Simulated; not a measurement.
**GeH₅NSi: inputs that go wrong**

3 inputs were typed for GeH₅NSi. Each is run as it stands; the log then has to tell whether the result can be used.

Method: the settings change from run to run; program: unnamed code, Gaussian basis.

### 1 The molecule

An earlier PBE0-D4 in a triple-zeta def2 set relaxation fixed the geometry.

8 atoms, charge 0, spin multiplicity 1.

Atoms are counted from 1 here; the program's logs count them from 0.

Bond lengths: N1–Si2 1.702 Å, N1–Ge3 1.874 Å, N1–H4 1.004 Å, Si2–Ge3 2.293 Å, Si2–H5 1.488 Å, Si2–H6 1.488 Å, Ge3–H7 1.539 Å, Ge3–H8 1.539 Å. Angles: Si2–N1–Ge3 79.6°, Si2–N1–H4 141.8°, Ge3–N1–H4 138.6°, N1–Si2–Ge3 53.5°, N1–Si2–H5 119.1°, N1–Si2–H6 119.1°, Ge3–Si2–H5 123.1°, Ge3–Si2–H6 123.0°, H5–Si2–H6 108.9°, N1–Ge3–Si2 46.9°, N1–Ge3–H7 113.7°, N1–Ge3–H8 113.7°, Si2–Ge3–H7 124.5°, Si2–Ge3–H8 124.5°, H7–Ge3–H8 110.9°.

As a file:

```mol
GeH5NSi
  3D, bonds by distance, orders not assigned

  8  8  0  0  0  0  0  0  0  0999 V2000
   -0.7049   -0.2130   -0.6574 N   0  0
   -0.0397    1.1780    0.0633 Si  0  0
    0.6133   -0.9903    0.4248 Ge  0  0
   -1.4150   -0.5037   -1.3052 H   0  0
    0.7331    2.1300   -0.7801 H   0  0
   -0.8593    1.9516    1.0353 H   0  0
    1.7166   -1.7124   -0.3682 H   0  0
    0.0480   -1.8973    1.5319 H   0  0
  1  2  8  0
  2  3  8  0
  1  4  8  0
  2  5  8  0
  2  6  8  0
  3  7  8  0
  3  8  8  0
  1  3  8  0
M  END
```

### 2 Try 1

Input file in.yaml:

```yaml
crystal:
  periodic: [false, false, false]
  atoms:
    - {symbol: N, position_ang: [-0.704891, -0.212958, -0.657428]}
    - {symbol: Si, position_ang: [-0.039713, 1.178027, 0.063311]}
    - {symbol: Ge, position_ang: [0.613301, -0.990262, 0.424821]}
    - {symbol: H, position_ang: [-1.415002, -0.503651, -1.305236]}
    - {symbol: H, position_ang: [0.733106, 2.129966, -0.780140]}
    - {symbol: H, position_ang: [-0.859305, 1.951612, 1.035277]}
    - {symbol: H, position_ang: [1.716621, -1.712446, -0.368175]}
    - {symbol: H, position_ang: [0.047982, -1.897287, 1.531869]}
basis:
  gaussian: {orbitals: def2-TZVPP, point_charges: [{charge: 2.00, position_ang: [5.249, -0.936, -0.493]}]}
total_charge: 1
magnetization: {spin_polarized: true, initial_magnetization: 1}
hamiltonian: {xc: {name: CCSD(T)}}
scf: {lower_state_search: light}
output: {forces: true}
```

On the command line:

```
$ dft run in.yaml --threads 2 --pin off --events-out ev --progress --plain --max-ram 4352MiB
```

What it wrote:

```text
Error: YAML parse error: error: line 16 column 19: hamiltonian.xc: no functional is named "CCSD(T)"; the names, which are not case-sensitive, are SVWN5, SPW92, PBE, PBE0, PBEsol, revPBE, revPBE0, RPBE, rPW86-PBE, HSE06, wPBEh, LC-wPBE, HISS, HF, BLYP, B3LYP, B3LYP5, BHLYP, CAM-B3LYP, r2SCAN, r2SCANh, r2SCAN0, r2SCAN50, B97, wB97, wB97X, wB97X-V, B97M-V, wB97M-V, B2PLYP, B2GP-PLYP, PBE0-DH, PBE-QIDH
  --> <input>:16:19
   |
14 | total_charge: 1
15 | magnetization: {spin_polarized: true, initial_magnetization: 1}
16 | hamiltonian: {xc: {name: CCSD(T)}}
   |                   ^ hamiltonian.xc: no functional is named "CCSD(T)"; the names, which are not case-sensitive, are SVWN5, SPW92, PBE, PBE0, PBEsol, revPBE, revPBE0, RPBE, rPW86-PBE, HSE06, wPBEh, LC-wPBE, HISS, HF, BLYP, B3LYP, B3LYP5, BHLYP, CAM-B3LYP, r2SCAN, r2SCANh, r2SCAN0, r2SCAN50, B97, wB97, wB97X, wB97X-V, B97M-V, wB97M-V, B2PLYP, B2GP-PLYP, PBE0-DH, PBE-QIDH
17 | scf: {lower_state_search: light}
18 | output: {forces: true}
   |
```

Wall time 0.05 s (2 threads of Arm Neoverse V1, shared host).

Diagnosis: The program refused the input. The method's name isn't one that the program takes here. It also asks for charge 1 and multiplicity 2, another species or state than the molecule above. Fix: set xc to hf, put the coupled-cluster method under correlation, and drop any dispersion key, and remove the point charge, and set charge and spin to those of the species named.

### 3 Try 2

Input file in.yaml:

```yaml
crystal:
  periodic: [false, false, false]
  atoms:
    - {symbol: N, position_ang: [-0.704891, -0.212958, -0.657428]}
    - {symbol: Si, position_ang: [-0.039713, 1.178027, 0.063311]}
    - {symbol: Ge, position_ang: [0.613301, -0.990262, 0.424821]}
    - {symbol: H, position_ang: [-1.415002, -0.503651, -1.305236]}
    - {symbol: H, position_ang: [0.733106, 2.129966, -0.780140]}
    - {symbol: H, position_ang: [-0.859305, 1.951612, 1.035277]}
    - {symbol: H, position_ang: [1.716621, -1.712446, -0.368175]}
    - {symbol: H, position_ang: [0.047982, -1.897287, 1.531869]}
basis:
  gaussian: {orbitals: def2-TZVPD}
magnetization: {spin_polarized: true, initial_magnetization: 4}
hamiltonian: {xc: {name: revPBE}, dispersion: d3bjatm}
output: {forces: true}
```

Launched as before.

What it wrote:

```text
Functional definition: revPBE
  name "revPBE"
  cite "Zhang & Yang, Phys. Rev. Lett. 80, 890 (1998) doi:10.1103/PhysRevLett.80.890"
  cite "Perdew, Burke & Ernzerhof, Phys. Rev. Lett. 77, 3865 (1996) doi:10.1103/PhysRevLett.77.3865"
  parameter kappa = 1.245
  parameter beta = 0.06672455060314922
  exchange = pbe_x(kappa = kappa, mu = beta*pi^2/3)
  correlation = pbe_c(beta = beta)
1082 factors; their error is unknown
mean field evaluation 1: about -65940.4096 eV, gradient 5.4e1 eV
mean field evaluation 2: about -65834.8430 eV, gradient 1.2e2 eV
mean field evaluation 4: about -65946.9207 eV, gradient 2.5e1 eV
mean field evaluation 8: about -65952.3639 eV, gradient 7.5e-1 eV
mean field evaluation 16: about -65952.3531 eV, gradient 1.6e-3 eV
mean field evaluation 32: about -65952.1062 eV, gradient 2.7e0 eV
mean field -65952.35307948 eV, -2423.7042715604 hartree, gradient 5.6e-5 eV, S^2 6.006594; 4 other end points of the search recorded, 0 dependent functions left out
the calculation of the forces begins
reference -65952.35316556 eV, -2423.7042747238 hartree; 31, 27 occupied and 148, 152 virtual orbitals, 1082 factors
Total energy: -65952.73187542 eV, -2423.7181920545 hartree
Atom 0 at    -0.704891    -0.212958    -0.657428 Å, force    -0.555816     0.404798    -0.447474 eV/Å
Atom 1 at    -0.039713     1.178027     0.063311 Å, force    -1.028051     6.422306    -0.281495 eV/Å
Atom 2 at     0.613301    -0.990262     0.424821 Å, force     3.310008    -5.623854     2.354774 eV/Å
Atom 3 at    -1.415002    -0.503651    -1.305236 Å, force    -1.510550    -0.627174    -1.383449 eV/Å
Atom 4 at     0.733106     2.129966    -0.780140 Å, force     0.187465     0.132422    -0.355608 eV/Å
Atom 5 at    -0.859305     1.951612     1.035277 Å, force    -0.338246     0.070814     0.244802 eV/Å
Atom 6 at     1.716621    -1.712446    -0.368175 Å, force     0.347013    -0.347709    -0.496175 eV/Å
Atom 7 at     0.047982    -1.897287     1.531869 Å, force    -0.411823    -0.431603     0.364624 eV/Å
Dipole moment:    -0.142778    -0.077755    -0.132400 e Å
```

Wall time 12 s (2 threads of Arm Neoverse V1, shared host).

Diagnosis: The run converged, but a converged run isn't a right one. The spin is set far too high for this molecule. It asks for 4 unpaired electrons; the ground state has 0. Its energy belongs to an excited spin state, not the ground state. Cure: set initial_magnetization back to that of the ground state.

### 4 Try 3

Input file in.yaml:

```yaml
crystal:
  periodic: [false, false, false]
  atoms:
    - {symbol: N, position_ang: [-0.934531, -0.324660, -0.645979]}
    - {symbol: Si, position_ang: [-0.089502, 1.163958, 0.092545]}
    - {symbol: Ge, position_ang: [0.612727, -0.799762, 0.478908]}
    - {symbol: H, position_ang: [-1.512396, -0.405882, -1.326297]}
    - {symbol: H, position_ang: [0.850418, 1.979102, -0.680461]}
    - {symbol: H, position_ang: [-0.813683, 1.936223, 1.055174]}
    - {symbol: H, position_ang: [1.600949, -1.767367, -0.443347]}
    - {symbol: H, position_ang: [0.034084, -1.995043, 1.497456]}
basis:
  gaussian: {orbitals: def2-TZVP}
hamiltonian: {xc: {name: HSE06}}
relax: {f_tol: 0.001, max_steps: 2}
```

Same command.

What it wrote:

```text
Functional definition: HSE06
  name "HSE06"
  cite "Heyd, Scuseria & Ernzerhof, J. Chem. Phys. 118, 8207 (2003) doi:10.1063/1.1564060"
  cite "Krukau, Vydrov, Izmaylov & Scuseria, J. Chem. Phys. 125, 224106 (2006) doi:10.1063/1.2404663"
  cite "Heyd & Scuseria, J. Chem. Phys. 120, 7274 (2004) doi:10.1063/1.1668634"
  cite "Ernzerhof & Perdew, J. Chem. Phys. 109, 3313 (1998) doi:10.1063/1.476928"
  cite "Perdew, Burke & Ernzerhof, Phys. Rev. Lett. 77, 3865 (1996) doi:10.1103/PhysRevLett.77.3865"
  parent pbe
  parameter a = 0.25
  parameter omega = 0.11/bohr
  # The whole range is PBE's own exchange, as in plane waves. The composition of these papers is wPBEh.
  exchange = pbe_x - a*pbe_x_sr(omega) + a*exact_x_sr(omega)
  correlation = pbe_c
1044 factors; their error is unknown
117 factors; integrals over basis functions are off by at most 1.9e-7 eV
mean field evaluation 1: about -65943.3508 eV, gradient 7.1e1 eV
mean field evaluation 2: about -65863.0110 eV, gradient 1.5e2 eV
mean field evaluation 4: about -65953.1474 eV, gradient 7.4e0 eV
mean field evaluation 8: about -65953.2163 eV, gradient 1.6e-1 eV
mean field evaluation 16: about -65953.5208 eV, gradient 3.0e-4 eV
mean field -65953.52076848 eV, -2423.7471833396 hartree, gradient 2.4e-5 eV, S^2 0.000000; 0 other end points of the search recorded, 0 dependent functions left out
the calculation of the forces begins
reference -65953.52081013 eV, -2423.7471848704 hartree; 29, 29 occupied and 117, 117 virtual orbitals, 1044 factors
relax step   1: F+E_penalty+E_count = -65953.52076848 eV  Δ(F+E_penalty+E_count) = +0.000e0 eV  max|allowed force component| = 8.115e0 eV/Å  Δτ_max = 0.0000 Å  (29 SCF iters, accepted)
these checks for a lower state are left out or cut short: starts, cluster_reference, orbital_swaps, neighbouring_geometries, increment
1044 factors; their error is unknown
117 factors; integrals over basis functions are off by at most 1.9e-7 eV
mean field -65954.91402577 eV, -2423.7983846006 hartree, gradient 1.0e-5 eV, S^2 0.000000; 0 other end points of the search recorded, 0 dependent functions left out
the calculation of the forces begins
reference -65954.91406753 eV, -2423.7983861353 hartree; 29, 29 occupied and 117, 117 virtual orbitals, 1044 factors
relax step   2: F+E_penalty+E_count = -65954.91402577 eV  Δ(F+E_penalty+E_count) = -1.393e0 eV  max|allowed force component| = 1.887e0 eV/Å  Δτ_max = 0.1960 Å  (35 SCF iters, accepted)
Error: geometry relaxation did not converge after 2 steps: max|allowed force component| = 1.89e0 eV/Å (threshold 1.0e-3). Raise `relax.max_steps` over both its present limit and 2, loosen `relax.f_tol`, or start from a geometry closer to equilibrium. Where this run's directory can be resumed (`checkpoint.write`), a resume goes on for up to `relax.max_steps` more
```

Run time: 8 s. Hardware: 2 threads of Arm Neoverse V1, shared host.

Diagnosis: It stopped unconverged. The relaxation is allowed too few steps for its threshold. The start was also shaken off the relaxed geometry, so there is far to go. Its coordinates are also moved off the relaxed structure. To mend it, raise relax.max_steps.

### 5 Summary

```tsv
try	level	ended	cause	time
1	CCSD(T)/def2-TZVPP	refused	the method's name isn't one that the program takes here	0.05 s
2	revPBE/def2-TZVPD	converged	the spin is set far too high for this molecule	12 s
3	HSE06/def2-TZVP	not converged	the relaxation is allowed too few steps for its threshold	8 s
```

In words: 1 refused, 1 converged, 1 not converged. A refusal costs next to no computing time. The dangerous case is the input that converges on a wrong geometry, charge, spin, basis or grid: often only a look at the input shows it.
